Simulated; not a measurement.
# CrAgSe2 (R3m): local probes and further properties, part 2 of 4

Aim: for CrAgSe2 (R3m) in the cell below, make these runs: field gradients and densities at the nuclei; the cell as listed in the source, atoms relaxed; band edges over the zone; levels beside the band edges.

DFT r²SCAN, scalar-relativistic, plane waves, PAW. Earlier steps stand in the parts before.

## (3) The cell as listed in the source

input.yaml reads:

```yaml
crystal:
  lattice:
    - [0.0, 2.1258036912, 14.1533333334]
    - [-1.841, -1.0629018456, 14.1533333334]
    - [1.841, -1.0629018456, 14.1533333334]
  atoms:
    - { symbol: Cr, position: [-0.0023826844, -0.0023826844, -0.0023826844], spin: 3.22 }
    - { symbol: Ag, position: [0.0731480865, 0.0731480865, 0.0731480865] }
    - { symbol: Se, position: [0.1330818121, 0.1330818121, 0.1330818121] }
    - { symbol: Se, position: [0.3646527857, 0.3646527857, 0.3646527857] }
    - { symbol: Cr, position: [0.4976173156, 0.4976173156, 0.4976173156], spin: -3.22 }
    - { symbol: Ag, position: [0.5731480865, 0.5731480865, 0.5731480865] }
    - { symbol: Se, position: [0.6330818121, 0.6330818121, 0.6330818121] }
    - { symbol: Se, position: [0.8646527857, 0.8646527857, 0.8646527857] }
basis:
  ecutwfc: 500
  ecutrho_ratio: 4
kpoints:
  mp_grid: { grid: [8, 8, 8] }
hamiltonian:
  xc: r2scan
scf:
  occupations: { method: gaussian, width: 0.05 }
output:
  forces: true
  stress: true
  eigenvalues: true
  populations: true
  efg: { contact_densities: true, quadrupole_moments_barn: { Cr: -0.15 } }
magnetization:
  spin_polarized: true
relax:
  f_tol: 0.01
  max_steps: 40
```

Launch:

```console
dft run input.yaml --threads 8 --pin off --max-ram 22528MiB --backend cpu --events-out ev --progress --plain --runs-dir out
```

The program printed:

```text
Warning: output.stress: scf.convergence.dr2_threshold = 1e-7 eV (the SCF's general default) is looser than the 8e-10 eV advised for a printed stress (1e-10 eV for each atom of the cell: 8). What an SCF threshold leaves in a stress goes as its square root, and in the free energy as the threshold itself, and one threshold admits the most on a small cell: of the crystals measured, under no hybrid functional and no lock of the moments, on runs that ended without the residual-converged pass, on stresses that held no estimate of that error, the worst erred by over 100 MPa in a component at 1e-7 eV an atom and by under 5 at 1e-10. Every solve of this run answers to scf.convergence.dr2_threshold, and the tensor of one is reported: a single SCF on the reported geometry and on this run's grids (its basis.xc_grid and basis.ecutrho_ratio typed), with scf.convergence.dr2_threshold at 8e-10 eV or tighter, prints it and tightens no other solve. Else set scf.convergence.dr2_threshold to 8e-10 eV or tighter. The threshold is an SCF's pass mark: one that does not reach it within its budget of iterations ends unconverged, or closes short of it on a stop that the run arms, and scf.convergence.dr2_threshold's page says what that costs each kind of run
Warning: RAYON_NUM_THREADS=8 ignored (pool sized by the plan → 8); use --threads N
Ag: output.efg is read without spin–orbit coupling, which moves field gradients at and beside such atoms by some per cent and up to a factor of two; PAW files take it under magnetization.noncollinear and magnetization.spin_orbit
Engine: dft, x86_64-unknown-linux-gnu
Pseudopotentials: kind: paw
Pseudopotential: Cr, paw, valence charge 14, recommended cutoff 500 eV (meta_gga), Cr.paw
Pseudopotential: Ag, paw, valence charge 19, recommended cutoff 500 eV (meta_gga), Ag.paw
Pseudopotential: Se, paw, valence charge 16, recommended cutoff 500 eV (meta_gga), Se.paw
Functional definition: r2SCAN
  parameter k0 = 0.174
  parameter k1 = 0.065
  parameter a1 = 4.9479
  exchange = r2scan_x(k0 = k0, k1 = k1, a1 = a1)
  correlation = r2scan_c
Crystal: 8 atoms, lattice volume = 166.172 Å³
Basis set: ecut = 500 eV, 4233 PW (Γ), exchange–correlation on 432×432×432 points (64 copies of the dense FFT grid, shifted against one another)
Bands: 82, of which v1, the nominal top of the filled ones, is band 65 counted from 1 (64 counted from 0)
Symmetry: 6 space group operations
Space group: R3m (ITA 160), of the structure as read, at distance tolerance 5.5e-5 Å
Magnetic group: BNS 160.68 (UNI 1298), of the structure as read, at distance tolerance 5.5e-5 Å
k-points: 65 of 512 (time reversal used)
Non-local potential: Cr, projectors of the file, l = 0: 3, l = 1: 2, l = 2: 3, l = 3: 1
Non-local potential: Ag, projectors of the file, l = 0: 3, l = 1: 2, l = 2: 2, l = 3: 1
Non-local potential: Se, projectors of the file, l = 0: 2, l = 1: 2, l = 2: 3, l = 3: 1
PAW form: soft (Blöchl's): semilocal exchange-correlation on the pseudo side does not see the compensation charge
PAW frozen core: Cr, regenerated for the run's functional (the file was generated under x = pbe(κ = 0.804, μ = 0.2195149727645171), c = pbe(β = 0.06672455060314922))
PAW frozen core: Ag, regenerated for the run's functional (the file was generated under x = pbe(κ = 0.804, μ = 0.2195149727645171), c = pbe(β = 0.06672455060314922))
PAW frozen core: Se, regenerated for the run's functional (the file was generated under x = pbe(κ = 0.804, μ = 0.2195149727645171), c = pbe(β = 0.06672455060314922))
PAW one-centre angular grid: Cr, 590 points (default); XC on 160 Gauss nodes
PAW one-centre angular grid: Ag, 590 points (default); XC on 160 Gauss nodes
PAW one-centre angular grid: Se, 590 points (default); XC on 160 Gauss nodes
Initial density: superposition of atomic densities (chi_scale 0.1, normalization cell, long waves kept (reshape's long-wave potential 0.12 eV rms))
Starting moments: Σ|m| = 6.44 μB on 2 of 8 sites
Starting magnetic order: antiferromagnet; a translation exchanges its spin sublattices: spin-degenerate at every k-point
Initial wavefunctions: pseudopotential atomic-orbital guess
Functional: x = r2scan, c = r2scan; τ floored in thin density (d = 2e-4 eV/Å³)
SCF iter   1: F=—  HF=-43891.033933 eV  |F-HF|=—  |Δ(HF+E_count)|=         —  Δρ=3.09e-2 (↑3.09e-2 ↓3.09e-2)  dr2=9.44e0  dr2_τ=3.97e-2  dr2_m=6.97e-1  M=0.000 μB ∫|m|=7.100 μB  β_m=0.30  ethr=3.10e-3  ⟨swp⟩=5.4  Hψ=17297  notcnv=0  defer=87
Mixer restart at iter 1: flushing history
preconditioner: auto → Resta (q_TF=auto, 2.619 Å⁻¹)  ε∞=6.8  [insulator: Δε(μ)=0.209 eV  Ē_g=9.127 eV  σ=0.050 eV  W_gap=1.00  n_scr=58 (ndim 8)  ℏωp=21.9 eV  f_vac=0.047  D(μ)=0.01/eV (n_scr^D=0)  ε∞_Penn≈6.8]
spin=Collinear: Resta preconditioning applied to the charge; magnetization (m = ρ↑ − ρ↓) channel mixes plain (no charge-response kernel on spin).
SCF iter   2: F=—  HF=-43890.412553 eV  |F-HF|=—  |Δ(HF+E_count)|=   6.21e-1  Δρ=1.89e-2 (↑1.89e-2 ↓1.89e-2)  dr2=2.95e0  dr2_τ=1.32e-2  dr2_m=2.92e-1  M=0.000 μB ∫|m|=7.069 μB  β_m=0.30  ethr=3.10e-3  ⟨swp⟩=2.0  Hψ=6679  notcnv=0  defer=599  κ⁻¹=1.0e0(r=1)
SCF iter   3: F=—  HF=-43890.223214 eV  |F-HF|=—  |Δ(HF+E_count)|=   1.89e-1  Δρ=1.07e-2 (↑1.07e-2 ↓1.07e-2)  dr2=5.81e-1  dr2_τ=5.16e-3  dr2_m=6.63e-2  M=0.000 μB ∫|m|=7.065 μB  β_m=0.30  ethr=2.27e-3  ⟨swp⟩=2.0  Hψ=5971  notcnv=0  defer=599  κ⁻¹=3.0e-2(r=2)
SCF iter   4: F=—  HF=-43890.412962 eV  |F-HF|=—  |Δ(HF+E_count)|=   1.90e-1  Δρ=3.64e-3 (↑3.64e-3 ↓3.64e-3)  dr2=9.81e-2  dr2_τ=4.00e-4  dr2_m=2.36e-3  M=0.000 μB ∫|m|=7.095 μB  β_m=0.30  ethr=4.47e-4  ⟨swp⟩=2.6  Hψ=9005  notcnv=0  defer=580  κ⁻¹=2.6e-3(r=3)
SCF iter   5: F=—  HF=-43890.446119 eV  |F-HF|=—  |Δ(HF+E_count)|=         —  Δρ=1.98e-3 (↑1.98e-3 ↓1.98e-3)  dr2=2.26e-2  dr2_τ=2.91e-4  dr2_m=1.26e-3  M=0.000 μB ∫|m|=7.083 μB  β_m=0.30  ethr=7.55e-5  ⟨swp⟩=2.0  Hψ=6520  notcnv=0  defer=577
Mixer restart at iter 5: flushing history
SCF iter   6: F=—  HF=-43890.444674 eV  |F-HF|=—  |Δ(HF+E_count)|=   1.45e-3  Δρ=1.54e-3 (↑1.54e-3 ↓1.54e-3)  dr2=1.55e-2  dr2_τ=1.44e-4  dr2_m=6.20e-4  M=0.000 μB ∫|m|=7.072 μB  β_m=0.30  ethr=1.74e-5  ⟨swp⟩=2.0  Hψ=6385  notcnv=0  defer=569  κ⁻¹=1.0e0(r=1)
SCF iter   7: F=—  HF=-43890.444273 eV  |F-HF|=—  |Δ(HF+E_count)|=   4.01e-4  Δρ=3.66e-4 (↑3.66e-4 ↓3.66e-4)  dr2=6.53e-4  dr2_τ=1.02e-5  dr2_m=8.11e-5  M=0.000 μB ∫|m|=7.042 μB  β_m=0.30  ethr=1.19e-5  ⟨swp⟩=2.0  Hψ=9961  notcnv=0  defer=569  κ⁻¹=1.2e-2(r=2)
SCF iter   8: F=—  HF=-43890.444369 eV  |F-HF|=—  |Δ(HF+E_count)|=   9.59e-5  Δρ=2.95e-4 (↑2.95e-4 ↓2.95e-4)  dr2=7.08e-4  dr2_τ=5.38e-6  dr2_m=1.04e-5  M=0.000 μB ∫|m|=7.046 μB  β_m=0.30  ethr=5.02e-7  ⟨swp⟩=2.0  Hψ=9093  notcnv=0  defer=569  κ⁻¹=5.1e-4(r=3)
SCF iter   9: F=—  HF=-43890.445069 eV  |F-HF|=—  |Δ(HF+E_count)|=   7.00e-4  Δρ=1.44e-4 (↑1.44e-4 ↓1.44e-4)  dr2=1.11e-4  dr2_τ=2.09e-6  dr2_m=1.47e-5  M=0.000 μB ∫|m|=7.042 μB  β_m=0.30  ethr=5.02e-7  ⟨swp⟩=2.0  Hψ=6955  notcnv=0  defer=569  κ⁻¹=2.5e-4(r=4)
SCF iter  10: F=—  HF=-43890.445005 eV  |F-HF|=—  |Δ(HF+E_count)|=   6.46e-5  Δρ=9.79e-5 (↑9.79e-5 ↓9.79e-5)  dr2=3.76e-5  dr2_τ=6.37e-7  dr2_m=3.92e-6  M=0.000 μB ∫|m|=7.041 μB  β_m=0.30  ethr=8.55e-8  ⟨swp⟩=2.0  Hψ=9386  notcnv=0  defer=569  κ⁻¹=2.0e-4(r=5)
SCF iter  11: F=—  HF=-43890.445071 eV  |F-HF|=—  |Δ(HF+E_count)|=   6.63e-5  Δρ=2.03e-5 (↑2.03e-5 ↓2.03e-5)  dr2=3.04e-6  dr2_τ=7.30e-8  dr2_m=3.26e-8  M=0.000 μB ∫|m|=7.040 μB  β_m=0.30  ethr=2.89e-8  ⟨swp⟩=2.0  Hψ=7605  notcnv=0  defer=569  κ⁻¹=4.6e-5(r=6)
SCF iter  12: F=—  HF=-43890.445074 eV  |F-HF|=—  |Δ(HF+E_count)|=   3.10e-6  Δρ=1.48e-5 (↑1.48e-5 ↓1.48e-5)  dr2=1.31e-6  dr2_τ=1.68e-8  dr2_m=2.47e-8  M=0.000 μB ∫|m|=7.039 μB  β_m=0.30  ethr=2.34e-9  ⟨swp⟩=2.0  Hψ=9353  notcnv=0  defer=569  κ⁻¹=8.3e-6(r=7)
SCF iter  13: F=-43890.445075 eV  HF=-43890.445075 eV  |F-HF|=1.56e-8  |Δ(HF+E_count)|=   1.40e-6  Δρ=8.28e-6 (↑8.28e-6 ↓8.28e-6)  dr2=4.11e-7  dr2_τ=4.32e-9  dr2_m=5.39e-9  M=0.000 μB ∫|m|=7.039 μB  ethr=1.01e-9  ⟨swp⟩=8.6  Hψ=20860  notcnv=0
SCF 1 converged in 13 iterations: F = -43890.445075 eV  dr2 = 4.11e-7
relax step   1: F+E_penalty+E_count = -43890.44507530 eV  Δ(F+E_penalty+E_count) = +0.000e0 eV  max|allowed force component| = 1.572e-1 eV/Å  Δτ_max = 0.0000 Å  (13 SCF iters, dr2 threshold 2.50e-6 eV, accepted)
[... 16 lines left out ...]
relax step   2: F+E_penalty+E_count = -43890.44795646 eV  Δ(F+E_penalty+E_count) = -2.881e-3 eV  max|allowed force component| = 2.730e-2 eV/Å  Δτ_max = 0.0111 Å  (9 SCF iters, dr2 threshold 1.55e-6 eV, accepted)
[... 12 lines left out ...]
relax step   3: F+E_penalty+E_count = -43890.44805560 eV  Δ(F+E_penalty+E_count) = -9.914e-5 eV  max|allowed force component| = 5.231e-3 eV/Å  Δτ_max = 0.0026 Å  (9 SCF iters, accepted)
iter 1 solved again at ethr=1.00e-12 eV; its pass at ethr=3.10e-3 eV (dr2=1.26e-9 eV) is discarded
SCF iter   1: F=—  HF=-43890.448056 eV  |F-HF|=—  |Δ(HF+E_count)|=         —  Δρ=6.89e-7 (↑6.89e-7 ↓6.89e-7)  dr2=2.17e-9  dr2_τ=3.61e-11  dr2_m=3.86e-11  M=0.000 μB ∫|m|=7.046 μB  β_m=0.30  ethr=1.00e-12  ⟨swp⟩=2.0  Hψ=19234  notcnv=0
preconditioner: auto → Resta (q_TF=auto, 2.619 Å⁻¹)  ε∞=6.2  [insulator: Δε(μ)=0.806 eV  Ē_g=9.598 eV  σ=0.050 eV  W_gap=1.00  n_scr=58 (ndim 8)  ℏωp=21.9 eV  f_vac=0.073  D(μ)=0.00/eV (n_scr^D=0)  ε∞_Penn≈6.2]
spin=Collinear: Resta preconditioning applied to the charge; magnetization (m = ρ↑ − ρ↓) channel mixes plain (no charge-response kernel on spin).
SCF iter   2: F=-43890.448056 eV  HF=-43890.448056 eV  |F-HF|=1.52e-8  |Δ(HF+E_count)|=   1.66e-7  Δρ=1.46e-6 (↑1.46e-6 ↓1.46e-6)  dr2=1.83e-8  dr2_τ=1.20e-10  dr2_m=2.50e-10  M=0.000 μB ∫|m|=7.046 μB  ethr=1.00e-12  ⟨swp⟩=1.0  Hψ=12743  notcnv=0
SCF 4 converged in 2 iterations: F = -43890.448056 eV  dr2 = 1.83e-8
SCF converged after 2 iterations
Stability not checked: this state was not tested for a lower state beside it, because the mixer in use, unlike msr1, does not test its closes by its own steps (another_mixer; see scf.mixing.algorithm and scf.lower_state_search)
Magnetization: 0.0000 μB (65.0000 up, 65.0000 down)
Absolute magnetization: 7.0258 μB (∫|ρ↑−ρ↓|, with the PAW one-centre terms)
Spin contamination: 3.1954 ħ² per cell (⟨S²⟩ above its minimum at these occupations)
Per-site moments (μB) at R_I (Å): [(2.8995764398741812, 1.0347891618529426), (0.0012071121639529914, 1.0408719825763546), (0.10353919518593, 1.034789161852941), (-0.0640774143153059, 1.0576074929804555), (-2.8995764398741786, 1.034789161852941), (-0.0012071121639537232, 1.0408719825763544), (-0.10353919518592936, 1.0347891618529426), (0.06407741431530727, 1.0576074929804566)]
Free energy (F): -43890.448056 eV
Harris-Foulkes:  -43890.448056 eV  (|F-HF|=1.52e-8)
Internal energy: -43890.448056 eV  (E = F + TS)
E sigma→0 (E₀):  -43890.448056 eV
Fermi energy:    11.106027 eV
--- Per-component energies (eV) ---
  E_band       = -2693.058872
  E_kinetic    = 2218.444758
  E_local      = -18438.316393  (includes V_loc(G=0)·N_el)
  E_nonlocal   = -2047.974566
  E_hartree    = 8685.465309
  E_xc         = -1022.734817
  E_vxc        = -1344.119830  (∫ρ·V_xc dr)
  E_paw        = -17960.625150  (= ΣΔE_a)
  E_vpaw       = -535.049763  (= ΣTr[D̂ρ^β])
  E_aug_tail   = -0.000284  (compensation charges beyond the density's cutoff)
  E_vtau       = 83.020657  (kinetic-family band-sum trace: ∫τ·v_τ [+ j·A + Jᵃ·Aᵃ] dr)
  E_ewald      = -15316.084556
  E_core_change = -8.622357  (= ΣΔE_core)
  E_smearing   = -0.000000  (= −TS)
  E_closure    = 0.000000  (closes the sum)
  Σ components = -43890.448056   (vs F -43890.448056, Δ=0.00e0)
--- Forces (eV/Å), atoms counted from 1 ---
  atom   1  Cr     0.00000000    -0.00000000     0.00522548
  atom   2  Ag     0.00000000    -0.00000000    -0.00113650
  atom   3  Se     0.00000000    -0.00000000    -0.00272719
  atom   4  Se    -0.00000000    -0.00000000    -0.00139169
  atom   5  Cr     0.00000000    -0.00000000     0.00522548
  atom   6  Ag     0.00000000    -0.00000000    -0.00113650
  atom   7  Se     0.00000000    -0.00000000    -0.00272719
  atom   8  Se    -0.00000000    -0.00000000    -0.00139169
  max |Σ_I F_I| component: 5.98e-5 eV/Å
--- Stress (GPa, compression-positive) ---
        1.576091      -0.000000       0.000000
       -0.000000       1.576091      -0.000000
        0.000000      -0.000000       0.553289
  P = ⅓ Tr σ = 1.2352 GPa (12.352 kbar)
--- PAW observables at the nuclei: V_zz in 10²¹ V/m², potentials from the cell's mean, atoms counted from 1 ---
  atom   1  Cr V_zz =    +1.046680   η = 0.0000   by run symmetry: allowed   C_q = -3.7963 MHz
            electrostatic potential = -2858.708122 V   contact ρ = 76238.252719 e/Å³   contact ρ_s (e/Å³): all electrons -0.149875, valence +5.961584
  atom   2  Ag V_zz =   -10.034976   η = 0.0000   by run symmetry: allowed
            electrostatic potential = -7476.518232 V   contact ρ = 947747.204206 e/Å³   contact ρ_s (e/Å³): all electrons -0.885532, valence -0.852027
  atom   3  Se V_zz =    +6.185445   η = 0.0000   by run symmetry: allowed
            electrostatic potential = -4713.049863 V   contact ρ = 262651.317634 e/Å³   contact ρ_s (e/Å³): all electrons +0.859457, valence +0.465892
  atom   4  Se V_zz =    +3.615061   η = 0.0000   by run symmetry: allowed
            electrostatic potential = -4712.915650 V   contact ρ = 262652.988398 e/Å³   contact ρ_s (e/Å³): all electrons +0.143519, valence +0.360952
  atom   5  Cr V_zz =    +1.046680   η = 0.0000   by run symmetry: allowed   C_q = -3.7963 MHz
            electrostatic potential = -2858.708122 V   contact ρ = 76238.252720 e/Å³   contact ρ_s (e/Å³): all electrons +0.149875, valence -5.961584
  atom   6  Ag V_zz =   -10.034976   η = 0.0000   by run symmetry: allowed
            electrostatic potential = -7476.518232 V   contact ρ = 947747.204203 e/Å³   contact ρ_s (e/Å³): all electrons +0.885531, valence +0.852027
  atom   7  Se V_zz =    +6.185445   η = 0.0000   by run symmetry: allowed
            electrostatic potential = -4713.049863 V   contact ρ = 262651.317635 e/Å³   contact ρ_s (e/Å³): all electrons -0.859457, valence -0.465892
  atom   8  Se V_zz =    +3.615061   η = 0.0000   by run symmetry: allowed
            electrostatic potential = -4712.915650 V   contact ρ = 262652.988398 e/Å³   contact ρ_s (e/Å³): all electrons -0.143521, valence -0.360952
--- Band table (eV; the first three rows and the last of 130) ---
  k-point 0 ↑: bands = ["-83.1275", "-83.1219", "-65.2411", "-61.3512", "-45.8206", "-45.8048", "-45.7552", "-45.7552", "-45.7544", "-45.7544", "-37.6308", "-37.6308", "-37.6295", "-37.6191", "-37.6191", "-37.6171", "-37.6170", "-37.6170", "-37.6023", "-37.6023", "-37.5044", "-37.4966", "-37.4966", "-37.4854", "-37.4767", "-37.4767", "-37.4715", "-37.4715", "-37.4443", "-37.4443", "-35.4256", "-35.4219", "-35.4219", "-31.5415", "-31.4736", "-31.4736", "-3.9780", "-3.8597", "-2.8695", "-2.6525", "4.5820", "5.0735", "6.0249", "6.3574", "6.3574", "6.4379", "6.4379", "6.7839", "6.7839", "6.7956", "6.7956", "6.9174", "7.0337", "7.4761", "7.4761", "8.4068", "8.4068", "8.8548", "8.8548", "9.2603", "9.6241", "10.3527", "10.3527", "10.7047", "10.7047", "12.4639", "12.6672", "12.6672", "13.0774", "13.0774", "13.4367", "14.5180", "14.5180", "14.8984", "15.8970", "16.4722", "16.9664", "18.7152", "18.9169", "18.9169", "19.4863", "19.4863"]
[... 3 lines left out ...]
--- Relaxed structure (3 steps of the walk, 3 accepted, 0 SCFs on fresh bases) ---
  F+E_penalty+E_count = -43890.44805560 eV   max|allowed force component| = 5.231e-3 eV/Å
  atoms:
    - { symbol: Cr, position: [-0.002440016152607067, -0.002440016152607067, -0.002440016152607067] }
    - { symbol: Ag, position: [0.07343022781081311, 0.07343022781081311, 0.07343022781081311] }
    - { symbol: Se, position: [0.13285853723980592, 0.13285853723980592, 0.13285853723980592] }
    - { symbol: Se, position: [0.36465125100198803, 0.36465125100198803, 0.36465125100198803] }
    - { symbol: Cr, position: [0.4975599838473929, 0.4975599838473929, 0.4975599838473929] }
    - { symbol: Ag, position: [0.5734302278108131, 0.5734302278108131, 0.5734302278108131] }
    - { symbol: Se, position: [0.6328585372398059, 0.6328585372398059, 0.6328585372398059] }
    - { symbol: Se, position: [0.864651251001988, 0.864651251001988, 0.864651251001988] }
--- Löwdin populations: 8 sites ---
  site symbol       q [e]    m [muB]
     0     Cr     13.2395     3.2029
     1     Ag     18.4706    -0.0067
     2     Se     16.4631     0.1691
     3     Se     16.6084    -0.0918
     4     Cr     13.2395    -3.2029
     5     Ag     18.4706     0.0067
     6     Se     16.4631    -0.1691
     7     Se     16.6084     0.0918
  spilling = 0.003361 (of n_electrons = 130.000000)
```

Wall time 1.7 min (8 threads of Intel Xeon 6975P-C (Granite Rapids), shared host); peak memory 8 GiB.

Relaxation path:

| step | energy from step 1 (meV/atom) | largest force component (eV/Å) |
| --- | --- | --- |
| 1 | 0.0 | 0.157 |
| 2 | -0.4 | 0.027 |
| 3 | -0.4 | 0.005 |

Step 1 is the start. The run keeps the 6 symmetry operations that it found, so it can't reach a distortion that breaks them.

This gives: volume 20.771 Å³/atom, pressure 1.24 GPa, gap on the mesh 0.81 eV, moments in the atoms' spheres Cr 2.90, -2.90; Se 0.10, -0.06, -0.10, 0.06 μB.

| site | Vzz (10²¹ V/m²) | η | isotope | CQ (MHz) |
| --- | --- | --- | --- | --- |
| Cr1 | 1.047 | 0.00 | 53Cr | -3.80 |
| Ag2 | -10.035 | 0.00 | - | - |
| Se3 | 6.185 | 0.00 | - | - |
| Se4 | 3.615 | 0.00 | - | - |
| Cr5 | 1.047 | 0.00 | 53Cr | -3.80 |
| Ag6 | -10.035 | 0.00 | - | - |
| Se7 | 6.185 | 0.00 | - | - |
| Se8 | 3.615 | 0.00 | - | - |

[end of part 2 of 4]
